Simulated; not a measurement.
# SrO: a listed cell, distorted in several ways, part 2 of 2

Aim: see how energy, forces, stress and gap of SrO answer to random distortions, swapped elements. Nothing is relaxed unless a step says so.

DFT PBE, scalar-relativistic, plane waves, PAW. The steps go on from the part before.

**4. A random distortion, cell strained**

The change: strain xx, yy, zz, yz, xz, xy = -3.8, -2.6, -3.3, -3.0, +1.0, -0.3 %; atoms moved by 0.10 Å root mean square, at most 0.10 Å.

input.yaml

```yaml
crystal:
  lattice:
    - [0.017551734, 2.425325844, 2.4066177]
    - [2.498179674, -0.084649212, 2.508818646]
    - [2.465517516, 2.494864632, -0.051987054]
  atoms:
    - { symbol: Sr, position: [-0.0011382209, -0.0209685579, -0.0093061717] }
    - { symbol: O, position: [0.5011382209, 0.5209685579, 0.5093061717] }
basis:
  ecutwfc: 420
kpoints:
  mp_grid: { grid: [8, 8, 8] }
hamiltonian:
  xc: pbe
scf:
  occupations: { method: gaussian, width: 0.02 }
output:
  forces: true
  stress: true
  eigenvalues: true
```

On the command line:

```console
dft run input.yaml --threads 1 --pin off --max-ram 1331MiB --backend cpu --events-out ev --progress --plain --runs-dir out
```

Standard output:

```text
Warning: RAYON_NUM_THREADS=1 ignored (pool sized by the plan → 1); use --threads N
Engine: dft, aarch64-unknown-linux-gnu
Pseudopotentials: kind: paw
Pseudopotential: Sr, paw, valence charge 10, recommended cutoff 420 eV (normal), Sr.paw
Pseudopotential: O, paw, valence charge 6, recommended cutoff 420 eV (normal), O.paw
Functional definition: PBE
  parameter kappa = 0.804
  parameter beta = 0.06672455060314922
  exchange = pbe_x(kappa = kappa, mu = beta*pi^2/3)
  correlation = pbe_c(beta = beta)
Crystal: 2 atoms, lattice volume = 30.709 Å³
Basis set: ecut = 420 eV, 583 PW (Γ), exchange–correlation on 48×48×48 points (8 copies of the dense FFT grid, shifted against one another)
Bands: 12, of which v1, the nominal top of the filled ones, is band 8 counted from 1 (7 counted from 0)
Symmetry: 1 space group operations
Space group: P1 (ITA 1), of the structure as read, at distance tolerance 3.1e-5 Å
k-points: 260 of 512 (time reversal used)
Non-local potential: Sr, projectors of the file, l = 0: 3, l = 1: 2, l = 2: 2
Non-local potential: O, projectors of the file, l = 0: 2, l = 1: 2, l = 2: 1
PAW form: soft (Blöchl's): semilocal exchange-correlation on the pseudo side does not see the compensation charge
PAW one-centre angular grid: Sr, 110 points (default); XC on 64 Gauss nodes
PAW one-centre angular grid: O, 110 points (default); XC on 64 Gauss nodes
Initial density: superposition of atomic densities (neutral atoms: chi_scale 0, normalization atom), corrected by the library's trained network
Initial wavefunctions: pseudopotential atomic-orbital guess
Functional: x = pbe(κ = 0.804, μ = 0.2195149727645171), c = pbe(β = 0.06672455060314922)
SCF iter   1: F=—  HF=-4114.352688 eV  |F-HF|=—  |Δ(HF+E_count)|=         —  Δρ=5.96e-4  dr2=4.04e-5  ethr=1.77e-3  ⟨swp⟩=9.5  Hψ=26320  notcnv=0
preconditioner: auto → none  [insulator: Δε(μ)=3.330 eV  Ē_g=16.616 eV  σ=0.020 eV  W_gap=1.00  n_scr=8 (ndim 8)  ℏωp=25.1 eV  f_vac=0.000  D(μ)=0.00/eV (n_scr^D=0)  ε∞_Penn≈3.3]
SCF iter   2: F=—  HF=-4114.353510 eV  |F-HF|=—  |Δ(HF+E_count)|=   8.22e-4  Δρ=3.96e-4  dr2=4.25e-5  ethr=2.52e-7  ⟨swp⟩=3.7  Hψ=10331  notcnv=0
SCF iter   3: F=—  HF=-4114.353549 eV  |F-HF|=—  |Δ(HF+E_count)|=   3.91e-5  Δρ=1.46e-4  dr2=1.93e-6  ethr=2.52e-7  ⟨swp⟩=2.2  Hψ=4061  notcnv=0
SCF iter   4: F=—  HF=-4114.353557 eV  |F-HF|=—  |Δ(HF+E_count)|=   7.53e-6  Δρ=4.37e-5  dr2=2.33e-7  ethr=1.21e-8  ⟨swp⟩=2.6  Hψ=5078  notcnv=0
SCF iter   5: F=—  HF=-4114.353558 eV  |F-HF|=—  |Δ(HF+E_count)|=   1.11e-6  Δρ=2.41e-5  dr2=1.74e-7  ethr=1.46e-9  ⟨swp⟩=2.0  Hψ=4830  notcnv=0
SCF iter   6: F=-4114.353558 eV  HF=-4114.353558 eV  |F-HF|=4.87e-8  |Δ(HF+E_count)|=   3.15e-8  Δρ=1.29e-5  dr2=5.82e-8  ethr=6.25e-10  ⟨swp⟩=3.9  Hψ=11892  notcnv=0
SCF 1 converged in 6 iterations: F = -4114.353558 eV  dr2 = 5.82e-8
SCF converged after 6 iterations
Free energy (F): -4114.353558 eV
Harris-Foulkes:  -4114.353558 eV  (|F-HF|=4.87e-8)
Internal energy: -4114.353558 eV  (E = F + TS)
E sigma→0 (E₀):  -4114.353558 eV
Fermi energy:    10.819357 eV
--- Per-component energies (eV) ---
  E_band       = -36.842236
  E_kinetic    = 427.860778
  E_local      = -819.988545  (includes V_loc(G=0)·N_el)
  E_nonlocal   = 250.787553
  E_hartree    = 220.970680
  E_xc         = -250.822751
  E_vxc        = -261.135868  (∫ρ·V_xc dr)
  E_paw        = -2852.712780  (= ΣΔE_a)
  E_vpaw       = -76.306888  (= ΣTr[D̂ρ^β])
  E_aug_tail   = 0.002446  (compensation charges beyond the density's cutoff)
  E_ewald      = -1090.450938
  E_smearing   = -0.000000  (= −TS)
  E_closure    = -0.000000  (closes the sum)
  Σ components = -4114.353558   (vs F -4114.353558, Δ=0.00e0)
--- Forces (eV/Å), atoms counted from 1 ---
  atom   1  Sr     0.66993151     0.11135417     0.40081866
  atom   2  O     -0.66998545    -0.11136477    -0.40086585
  max |Σ_I F_I| component: 5.39e-5 eV/Å
--- Stress (GPa, compression-positive) ---
       19.142065       0.178573      -1.720135
        0.178573      13.050045       2.897821
       -1.720136       2.897821      16.362948
  P = ⅓ Tr σ = 16.1850 GPa (161.850 kbar)
--- Band table (eV; the first three rows and the last of 260) ---
  k-point 0: bands = ["-22.8570", "-6.1735", "-4.3882", "-4.3394", "-4.2664", "8.9188", "9.0201", "9.0806", "13.8196", "15.2958", "15.7245", "16.1761"]
  k-point 1: bands = ["-22.8269", "-6.5330", "-4.4251", "-4.3480", "-3.9608", "8.4587", "8.8275", "8.9355", "14.4785", "15.2737", "15.8685", "16.4457"]
  k-point 2: bands = ["-22.7529", "-7.1815", "-4.4387", "-4.3965", "-3.4905", "7.6627", "8.3774", "8.5381", "15.1937", "16.0656", "16.6520", "17.2514"]
  k-point 259: bands = ["-22.6219", "-7.7783", "-4.5287", "-4.4809", "-3.2245", "6.7747", "7.5651", "7.8250", "16.1246", "18.3269", "18.6394", "19.2374"]
```

Wall time 7.4 s (1 thread of an Arm CPU, shared host); peak memory 0.38 GiB.

**5. Changed: basis.precision f64, eigensolver.kind davidson, preconditioner kerker**

Edit input.yaml of step 4 so:

```diff
@@ -10,2 +10,3 @@
   ecutwfc: 420
+  precision: f64
 kpoints:
@@ -16,5 +17,7 @@
   occupations: { method: gaussian, width: 0.02 }
+  eigensolver: { kind: davidson }
+  mixing: { preconditioner: kerker }
 output:
   forces: true
+  eigenvalues: true
   stress: true
-  eigenvalues: true
```

On the command line:

```console
dft run input.yaml --threads 1 --pin off --max-ram 1331MiB --backend cpu --events-out ev --progress --plain --runs-dir out
```

Standard output:

```text
Warning: RAYON_NUM_THREADS=1 ignored (pool sized by the plan → 1); use --threads N
[... 9 set-up lines as earlier in the session ...]
Crystal: 2 atoms, lattice volume = 30.709 Å³
Basis set: ecut = 420 eV, 583 PW (Γ), exchange–correlation on 48×48×48 points (8 copies of the dense FFT grid, shifted against one another)
Bands: 12, of which v1, the nominal top of the filled ones, is band 8 counted from 1 (7 counted from 0)
[... 2 set-up lines as earlier in the session ...]
k-points: 260 of 512 (time reversal used)
[... 8 set-up lines as earlier in the session ...]
SCF iter   1: F=—  HF=-4114.353062 eV  |F-HF|=—  |Δ(HF+E_count)|=         —  Δρ=6.69e-4  dr2=8.36e-5  ethr=1.77e-3  ⟨swp⟩=10.3  Hψ=17435  notcnv=0
SCF iter   2: F=—  HF=-4114.353501 eV  |F-HF|=—  |Δ(HF+E_count)|=   4.39e-4  Δρ=3.91e-4  dr2=2.11e-5  ethr=5.23e-7  ⟨swp⟩=4.6  Hψ=10989  notcnv=0  defer=44
SCF iter   3: F=—  HF=-4114.353552 eV  |F-HF|=—  |Δ(HF+E_count)|=   5.10e-5  Δρ=1.39e-4  dr2=5.44e-6  ethr=1.32e-7  ⟨swp⟩=3.0  Hψ=5371  notcnv=0
automatic band count: iteration 3 solves 11 bands in place of 12: the levels show a gap, and the empty bands left out lie too high to hold charge; the band table lists the bands solved (type scf.n_extra_bands for more)
iter 4 solved again at ethr=2.51e-9 eV; its pass at ethr=3.40e-8 eV (dr2=4.02e-7 eV) is discarded
SCF iter   4: F=—  HF=-4114.353557 eV  |F-HF|=—  |Δ(HF+E_count)|=   5.34e-6  Δρ=3.88e-5  dr2=4.12e-7  ethr=2.51e-9  ⟨swp⟩=2.2  Hψ=11178  notcnv=0
iter 5 did not close the SCF: its close was put off for the readings that it lacked (scf_convergence_deferred on its scf_iter line)
SCF iter   5: F=-4114.353558 eV  HF=-4114.353558 eV  |F-HF|=2.07e-8  |Δ(HF+E_count)|=   2.89e-7  Δρ=1.28e-5  dr2=5.34e-8  ethr=2.51e-9  ⟨swp⟩=3.0  Hψ=5627  notcnv=0
SCF iter   6: F=-4114.353558 eV  HF=-4114.353558 eV  |F-HF|=6.12e-10  |Δ(HF+E_count)|=   2.64e-8  Δρ=5.97e-6  dr2=1.09e-8  ethr=3.34e-10  ⟨swp⟩=3.0  Hψ=5559  notcnv=0
SCF 1 converged in 6 iterations: F = -4114.353558 eV  dr2 = 1.09e-8
  Residual-converged pass: ⟨swp⟩=3.5  Hψ=7185  notcnv=0  max |occ|·‖R‖ = 6.7e-6 eV (tolerance 6.7e-6 eV)  dr2=1.19e-8  dr2_onsite=4.77e-10  max |Δocc| = 0.0e0
SCF converged after 6 iterations
Free energy (F): -4114.353558 eV
Harris-Foulkes:  -4114.353558 eV  (|F-HF|=6.12e-10)
Internal energy: -4114.353558 eV  (E = F + TS)
E sigma→0 (E₀):  -4114.353558 eV
Fermi energy:    10.819376 eV
--- Per-component energies (eV) ---
  E_band       = -36.842504
  E_kinetic    = 427.860371
  E_local      = -819.986340  (includes V_loc(G=0)·N_el)
  E_nonlocal   = 250.787425
  E_hartree    = 220.968693
  E_xc         = -250.822782
  E_vxc        = -261.135898  (∫ρ·V_xc dr)
  E_paw        = -2852.712433  (= ΣΔE_a)
  E_vpaw       = -76.306702  (= ΣTr[D̂ρ^β])
  E_aug_tail   = 0.002446  (compensation charges beyond the density's cutoff)
  E_ewald      = -1090.450938
  E_smearing   = -0.000000  (= −TS)
  E_closure    = 0.000000  (closes the sum)
  Σ components = -4114.353558   (vs F -4114.353558, Δ=0.00e0)
--- Forces (eV/Å), atoms counted from 1 ---
  atom   1  Sr     0.66995543     0.11135490     0.40084079
  atom   2  O     -0.66997193    -0.11136541    -0.40085687
  max |Σ_I F_I| component: 1.65e-5 eV/Å
--- Stress (GPa, compression-positive) ---
       19.142805       0.178489      -1.720148
        0.178489      13.050634       2.897461
       -1.720148       2.897461      16.363604
  P = ⅓ Tr σ = 16.1857 GPa (161.857 kbar)
--- Band table (eV; the first three rows and the last of 260) ---
  k-point 0: bands = ["-22.8572", "-6.1734", "-4.3883", "-4.3396", "-4.2666", "8.9189", "9.0203", "9.0807", "13.8195", "15.2958", "15.7244"]
  k-point 1: bands = ["-22.8270", "-6.5330", "-4.4252", "-4.3481", "-3.9609", "8.4588", "8.8276", "8.9357", "14.4785", "15.2737", "15.8685"]
  k-point 2: bands = ["-22.7530", "-7.1814", "-4.4388", "-4.3967", "-3.4905", "7.6627", "8.3775", "8.5383", "15.1937", "16.0656", "16.6519"]
  k-point 259: bands = ["-22.6221", "-7.7783", "-4.5288", "-4.4810", "-3.2246", "6.7748", "7.5651", "7.8251", "16.1246", "18.3269", "18.6394"]
```

Run time: 11 s. Hardware: 1 thread of an Arm CPU, shared host; peak memory 0.32 GiB.

| run | ending | energy change | pressure (GPa) | gap (eV) | force (eV/Å) | cycles | time |
| --- | --- | --- | --- | --- | --- | --- | --- |
| step 4 | converged | 0 | 16.2 | 3.34 | 0.79 | 6 | 7.4 s |
| variant | converged | 0.0 meV/atom | 16.2 | 3.34 | 0.79 | 6 | 11 s |

Energy and cycle count are those of the reference, so the change (arithmetic precision, solver and mixing) left the result and the number of cycles as they were. Cost: 11 s against 7.4 s.

**6. Results**

What follows sums up all 2 parts.

```
step                                                case  energy (meV/atom)  pressure (GPa)  largest force (eV/Å)  gap on the mesh (eV)
   3  substitution of an element, cell strained: Sr → Ba                n/a            24.1                  0.00                  1.16
   4                  a random distortion, cell strained               +0.0            16.2                  0.79                  3.34
```

Energies are counted from step 4, with the smearing taken to zero. Other atoms or functionals have another zero of energy (n/a). 

These are semilocal Kohn-Sham gaps, which aren't the measured quantity. Such gaps usually fall short of the measured ones.
